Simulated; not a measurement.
**MoGe (triplet): wB97M-V, B2PLYP, RPA-PBE over vertical spin and charge gaps, def2-SVP**

How well do these functionals follow the top wave-function level for MoGe (triplet) over vertical spin and charge gaps?

Program: an electronic-structure code, Gaussian basis. Level of theory: def2-SVP, all electrons in the functionals, frozen cores in the correlation of double hybrids and RPA. These are calculated values, not measurements.

To be run: wB97M-V, B2PLYP, RPA-PBE, at charge 0, triplet; charge 0, singlet; charge 0, quintet; charge 1, doublet; charge 1, quartet.

20 further runs of the same task are left out: 2 for a known fault of the program, 5 that didn't finish, 13 set aside as unsound or not needed.

### 1 What is computed

The geometry is a PBE0/def2-TZVP stationary point (not a proven minimum). No spin-orbit coupling is included. Elements past krypton take def2 core potentials. The filled d shell of Ge may be among the frozen orbitals whatever the setting's name suggests; the logs give the count.

2 atoms, charge 0, spin multiplicity 3.

Atoms are counted from 1 here; the program's logs count them from 0.

Bond lengths: Mo1–Ge2 2.316 Å.

No dispersion term is added; wB97M-V holds VV10 nonlocal correlation.

The geometry shown and the zero of energy belong to the point charge 0, triplet. The yardstick, UCCSD(T), and other wave-function levels (R restricted, U unrestricted, valence and pair active spaces) come from earlier runs.

### 2 wB97M-V, charge 0, triplet

in.yaml

```yaml
crystal:
  periodic: [false, false, false]
  atoms:
    - {symbol: Mo, position_ang: [0.000000, 0.000000, 0.000000]}
    - {symbol: Ge, position_ang: [0.000000, 0.000000, 2.316000]}
basis:
  gaussian: {orbitals: def2-SVP}
magnetization: {spin_polarized: true, initial_magnetization: 2}
hamiltonian: {xc: {name: wB97M-V}}
output: {orbitals: {seedname: orbitals}}
```

Run with:

```
$ dft run in.yaml --threads 1 --pin off --events-out ev --progress --plain --max-ram 2393MiB
```

The program printed (excerpt; [...] marks lines left out):

```text
Functional definition: wB97M-V
  name "wB97M-V"
  cite "Mardirossian & Head-Gordon, J. Chem. Phys. 144, 214110 (2016) doi:10.1063/1.4952647"
  cite "Becke, J. Chem. Phys. 107, 8554 (1997) doi:10.1063/1.475007"
  cite "Vydrov & Van Voorhis, J. Chem. Phys. 133, 244103 (2010) doi:10.1063/1.3521275"
  # Of w^i u^j: cxij and so on, Table III.
[...]
  gx(w, u) = 1 - cx + cx01*u + cx10*w
  gss(w, u) = css00 + css04*u^4 + css10*w + css20*w^2 + css43*w^4*u^3
  gos(w, u) = cos00 + cos10*w + (cos20 + cos21*u)*w^2 + (cos60 + cos61*u)*w^6
[...]
      + integral(e_c_pw_mod_opposite_spin*gos(b97_w_opposite, b97_u_opposite)) + vv10(b, c)
640 factors; integrals over basis functions are off by at most 4.1e-4 eV
160 factors; integrals over basis functions are off by at most 5.2e-5 eV
[...]
mean field -58357.12732584 eV, -2144.5848733430 hartree, gradient 2.2e-5 eV, S^2 3.823799; 11 other end points of the search recorded, 0 dependent functions left out
reference -58357.12736248 eV, -2144.5848746894 hartree; 24, 22 occupied and 39, 41 virtual orbitals, 640 factors
Total energy: -58357.12736248 eV, -2144.5848746894 hartree
```

It took 52 s on 1 thread of Intel Xeon 6975P-C, shared host; peak memory 0.36 GiB.

From the report: ⟨S²⟩ of the determinant 3.824 (pure triplet: 2.00). The determinant is far from a pure spin state, so its energy mixes those of several spin states (harmless only where they are near-degenerate, as at dissociation).

### 3 wB97M-V, charge 0, singlet

Changes to in.yaml since step 2:

```diff
@@ -7,3 +7,3 @@
   gaussian: {orbitals: def2-SVP}
-magnetization: {spin_polarized: true, initial_magnetization: 2}
+magnetization: {spin_polarized: true, initial_magnetization: 0}
 hamiltonian: {xc: {name: wB97M-V}}
```

Same command.

The program printed (excerpt; [...] marks lines left out):

```text
Functional definition: wB97M-V
  name "wB97M-V"
  cite "Mardirossian & Head-Gordon, J. Chem. Phys. 144, 214110 (2016) doi:10.1063/1.4952647"
  cite "Becke, J. Chem. Phys. 107, 8554 (1997) doi:10.1063/1.475007"
  cite "Vydrov & Van Voorhis, J. Chem. Phys. 133, 244103 (2010) doi:10.1063/1.3521275"
  # Of w^i u^j: cxij and so on, Table III.
[...]
  gx(w, u) = 1 - cx + cx01*u + cx10*w
  gss(w, u) = css00 + css04*u^4 + css10*w + css20*w^2 + css43*w^4*u^3
  gos(w, u) = cos00 + cos10*w + (cos20 + cos21*u)*w^2 + (cos60 + cos61*u)*w^6
[...]
      + integral(e_c_pw_mod_opposite_spin*gos(b97_w_opposite, b97_u_opposite)) + vv10(b, c)
640 factors; integrals over basis functions are off by at most 4.1e-4 eV
160 factors; integrals over basis functions are off by at most 5.2e-5 eV
[...]
mean field -58356.27343700 eV, -2144.5534935068 hartree, gradient 3.3e-6 eV, S^2 2.593065; 18 other end points of the search recorded, 0 dependent functions left out
reference -58356.27347210 eV, -2144.5534947968 hartree; 23, 23 occupied and 40, 40 virtual orbitals, 640 factors
Total energy: -58356.27347210 eV, -2144.5534947968 hartree
```

It took 88 s on 1 thread of Intel Xeon 6975P-C, shared host; peak memory 0.37 GiB.

From the report: ⟨S²⟩ of the determinant 2.593 (pure singlet: 0.00). The determinant is far from a pure spin state, so its energy mixes those of several spin states (harmless only where they are near-degenerate, as at dissociation).

From charge 0, triplet: +0.854 eV.

### 4 wB97M-V, charge 0, quintet

in.yaml

```yaml
crystal:
  periodic: [false, false, false]
  atoms:
    - {symbol: Mo, position_ang: [0.000000, 0.000000, 0.000000]}
    - {symbol: Ge, position_ang: [0.000000, 0.000000, 2.316000]}
basis:
  gaussian: {orbitals: def2-SVP}
magnetization: {spin_polarized: true, initial_magnetization: 4}
hamiltonian: {xc: {name: wB97M-V}}
output: {forces: true, orbitals: {seedname: orbitals}}
```

Same command.

The program printed (excerpt; [...] marks lines left out):

```text
Functional definition: wB97M-V
  name "wB97M-V"
  cite "Mardirossian & Head-Gordon, J. Chem. Phys. 144, 214110 (2016) doi:10.1063/1.4952647"
  cite "Becke, J. Chem. Phys. 107, 8554 (1997) doi:10.1063/1.475007"
  cite "Vydrov & Van Voorhis, J. Chem. Phys. 133, 244103 (2010) doi:10.1063/1.3521275"
  # Of w^i u^j: cxij and so on, Table III.
[...]
  gx(w, u) = 1 - cx + cx01*u + cx10*w
  gss(w, u) = css00 + css04*u^4 + css10*w + css20*w^2 + css43*w^4*u^3
  gos(w, u) = cos00 + cos10*w + (cos20 + cos21*u)*w^2 + (cos60 + cos61*u)*w^6
[...]
      + integral(e_c_pw_mod_opposite_spin*gos(b97_w_opposite, b97_u_opposite)) + vv10(b, c)
640 factors; integrals over basis functions are off by at most 4.1e-4 eV
160 factors; integrals over basis functions are off by at most 5.2e-5 eV
[...]
mean field -58357.35783119 eV, -2144.5933442584 hartree, gradient 3.6e-6 eV, S^2 6.495612; 6 other end points of the search recorded, 0 dependent functions left out
[...]
reference -58357.35786675 eV, -2144.5933455652 hartree; 25, 21 occupied and 38, 42 virtual orbitals, 640 factors
Total energy: -58357.35786675 eV, -2144.5933455652 hartree
Atom 0 at     0.000000     0.000000     0.000000 Å, force    -0.000000    -0.000000    -1.850116 eV/Å
Atom 1 at     0.000000     0.000000     2.316000 Å, force    -0.000000     0.000000     1.850116 eV/Å
Dipole moment:    -0.000000    -0.000000    -0.571803 e Å
```

It took 31 s on 1 thread of Intel Xeon 6975P-C, shared host; peak memory 0.35 GiB.

From the report: ⟨S²⟩ of the determinant 6.496 (pure quintet: 6.00).

From charge 0, triplet: -0.231 eV.

### 5 wB97M-V, charge 1, doublet

Changes to in.yaml since step 4:

```diff
@@ -7,3 +7,4 @@
   gaussian: {orbitals: def2-SVP}
-magnetization: {spin_polarized: true, initial_magnetization: 4}
+total_charge: 1
+magnetization: {spin_polarized: true, initial_magnetization: 1}
 hamiltonian: {xc: {name: wB97M-V}}
```

Same command.

The program printed (excerpt; [...] marks lines left out):

```text
Functional definition: wB97M-V
  name "wB97M-V"
  cite "Mardirossian & Head-Gordon, J. Chem. Phys. 144, 214110 (2016) doi:10.1063/1.4952647"
  cite "Becke, J. Chem. Phys. 107, 8554 (1997) doi:10.1063/1.475007"
  cite "Vydrov & Van Voorhis, J. Chem. Phys. 133, 244103 (2010) doi:10.1063/1.3521275"
  # Of w^i u^j: cxij and so on, Table III.
[...]
  gx(w, u) = 1 - cx + cx01*u + cx10*w
  gss(w, u) = css00 + css04*u^4 + css10*w + css20*w^2 + css43*w^4*u^3
  gos(w, u) = cos00 + cos10*w + (cos20 + cos21*u)*w^2 + (cos60 + cos61*u)*w^6
[...]
      + integral(e_c_pw_mod_opposite_spin*gos(b97_w_opposite, b97_u_opposite)) + vv10(b, c)
640 factors; integrals over basis functions are off by at most 4.1e-4 eV
160 factors; integrals over basis functions are off by at most 5.2e-5 eV
[...]
mean field -58349.79623841 eV, -2144.3154608491 hartree, gradient 5.8e-8 eV, S^2 2.272270; 14 other end points of the search recorded, 0 dependent functions left out
[...]
reference -58349.79628441 eV, -2144.3154625397 hartree; 23, 22 occupied and 40, 41 virtual orbitals, 640 factors
Total energy: -58349.79628441 eV, -2144.3154625397 hartree
Atom 0 at     0.000000     0.000000     0.000000 Å, force     0.000000    -0.000000     0.209582 eV/Å
Atom 1 at     0.000000     0.000000     2.316000 Å, force    -0.000000     0.000000    -0.209582 eV/Å
Dipole moment:    -0.000000    -0.000000    -0.651493 e Å
```

Run time: 2.4 min. Hardware: 1 thread of Intel Xeon 6975P-C, shared host; peak memory 0.37 GiB.

From the report: ⟨S²⟩ of the determinant 2.272 (pure doublet: 0.75). The determinant is far from a pure spin state, so its energy mixes those of several spin states (harmless only where they are near-degenerate, as at dissociation).

From charge 0, triplet: +7.331 eV.

### 6 wB97M-V, charge 1, quartet

Changes to in.yaml since step 5:

```diff
@@ -8,4 +8,4 @@
 total_charge: 1
-magnetization: {spin_polarized: true, initial_magnetization: 1}
+magnetization: {spin_polarized: true, initial_magnetization: 3}
 hamiltonian: {xc: {name: wB97M-V}}
-output: {forces: true, orbitals: {seedname: orbitals}}
+output: {orbitals: {seedname: orbitals}}
```

The command is unchanged.

The program printed (excerpt; [...] marks lines left out):

```text
Functional definition: wB97M-V
  name "wB97M-V"
  cite "Mardirossian & Head-Gordon, J. Chem. Phys. 144, 214110 (2016) doi:10.1063/1.4952647"
  cite "Becke, J. Chem. Phys. 107, 8554 (1997) doi:10.1063/1.475007"
  cite "Vydrov & Van Voorhis, J. Chem. Phys. 133, 244103 (2010) doi:10.1063/1.3521275"
  # Of w^i u^j: cxij and so on, Table III.
[...]
  gx(w, u) = 1 - cx + cx01*u + cx10*w
  gss(w, u) = css00 + css04*u^4 + css10*w + css20*w^2 + css43*w^4*u^3
  gos(w, u) = cos00 + cos10*w + (cos20 + cos21*u)*w^2 + (cos60 + cos61*u)*w^6
[...]
      + integral(e_c_pw_mod_opposite_spin*gos(b97_w_opposite, b97_u_opposite)) + vv10(b, c)
640 factors; integrals over basis functions are off by at most 4.1e-4 eV
160 factors; integrals over basis functions are off by at most 5.2e-5 eV
[...]
mean field -58350.40690921 eV, -2144.3379025873 hartree, gradient 7.0e-6 eV, S^2 4.757191; 13 other end points of the search recorded, 0 dependent functions left out
reference -58350.40695455 eV, -2144.3379042533 hartree; 24, 21 occupied and 39, 42 virtual orbitals, 640 factors
Total energy: -58350.40695455 eV, -2144.3379042533 hartree
```

Wall time 53 s (1 thread of Intel Xeon 6975P-C, shared host); peak memory 0.36 GiB.

From the report: ⟨S²⟩ of the determinant 4.757 (pure quartet: 3.75). The determinant is far from a pure spin state, so its energy mixes those of several spin states (harmless only where they are near-degenerate, as at dissociation).

From charge 0, triplet: +6.720 eV.

### 7 B2PLYP, charge 0, triplet

in.yaml

```yaml
crystal:
  periodic: [false, false, false]
  atoms:
    - {symbol: Mo, position_ang: [0.000000, 0.000000, 0.000000]}
    - {symbol: Ge, position_ang: [0.000000, 0.000000, 2.316000]}
basis:
  gaussian: {orbitals: def2-SVP}
magnetization: {spin_polarized: true, initial_magnetization: 2}
hamiltonian: {xc: {name: B2PLYP}}
correlation: {electrons: outside_noble_gas}
```

Same command.

The program printed (excerpt; [...] marks lines left out):

```text
Functional definition: B2PLYP
  name "B2PLYP"
  cite "Grimme, J. Chem. Phys. 124, 034108 (2006) doi:10.1063/1.2148954"
  cite "Becke, Phys. Rev. A 38, 3098 (1988) doi:10.1103/PhysRevA.38.3098"
  cite "Lee, Yang & Parr, Phys. Rev. B 37, 785 (1988) doi:10.1103/PhysRevB.37.785"
[...]
640 factors; integrals over basis functions are off by at most 4.1e-4 eV
[...]
mean field -58344.71639022 eV, -2144.1287798715 hartree, gradient 3.3e-6 eV, S^2 4.102459; 12 other end points of the search recorded, 0 dependent functions left out
18 core orbitals not correlated: weight in the atoms' cores, before any rotation towards them, 0.999 or more for the frozen orbitals, at most 0.001 for the correlated occupied ones
reference -58344.71650640 eV, -2144.1287841408 hartree; 6, 4 occupied and 39, 41 virtual orbitals, 640 factors
second order -5.57043884 eV of doubles, -0.00000000 eV of singles
Total energy: -58346.22052488 eV, -2144.1840558007 hartree
```

It took 18 s on 1 thread of Intel Xeon 6975P-C, shared host.

From the report: ⟨S²⟩ of the determinant 4.102 (pure triplet: 2.00). The determinant is far from a pure spin state, so its energy mixes those of several spin states (harmless only where they are near-degenerate, as at dissociation).

### 8 B2PLYP, charge 0, singlet

Changes to in.yaml since step 7:

```diff
@@ -7,3 +7,3 @@
   gaussian: {orbitals: def2-SVP}
-magnetization: {spin_polarized: true, initial_magnetization: 2}
+magnetization: {spin_polarized: true, initial_magnetization: 0}
 hamiltonian: {xc: {name: B2PLYP}}
```

Launched as before.

The program printed (excerpt; [...] marks lines left out):

```text
Functional definition: B2PLYP
  name "B2PLYP"
  cite "Grimme, J. Chem. Phys. 124, 034108 (2006) doi:10.1063/1.2148954"
  cite "Becke, Phys. Rev. A 38, 3098 (1988) doi:10.1103/PhysRevA.38.3098"
  cite "Lee, Yang & Parr, Phys. Rev. B 37, 785 (1988) doi:10.1103/PhysRevB.37.785"
[...]
640 factors; integrals over basis functions are off by at most 4.1e-4 eV
[...]
mean field -58343.77576061 eV, -2144.0942123708 hartree, gradient 2.1e-6 eV, S^2 3.001075; 21 other end points of the search recorded, 0 dependent functions left out
18 core orbitals not correlated: weight in the atoms' cores, before any rotation towards them, 0.999 or more for the frozen orbitals, at most 0.000 for the correlated occupied ones
reference -58343.77587400 eV, -2144.0942165379 hartree; 5, 5 occupied and 40, 40 virtual orbitals, 640 factors
second order -6.11597086 eV of doubles, -0.00000000 eV of singles
Total energy: -58345.42718613 eV, -2144.1549011394 hartree
```

Run time: 50 s. Hardware: 1 thread of Intel Xeon 6975P-C, shared host.

From the report: ⟨S²⟩ of the determinant 3.001 (pure singlet: 0.00). The determinant is far from a pure spin state, so its energy mixes those of several spin states (harmless only where they are near-degenerate, as at dissociation).

From charge 0, triplet: +0.793 eV.

[end of part 1 of 2]
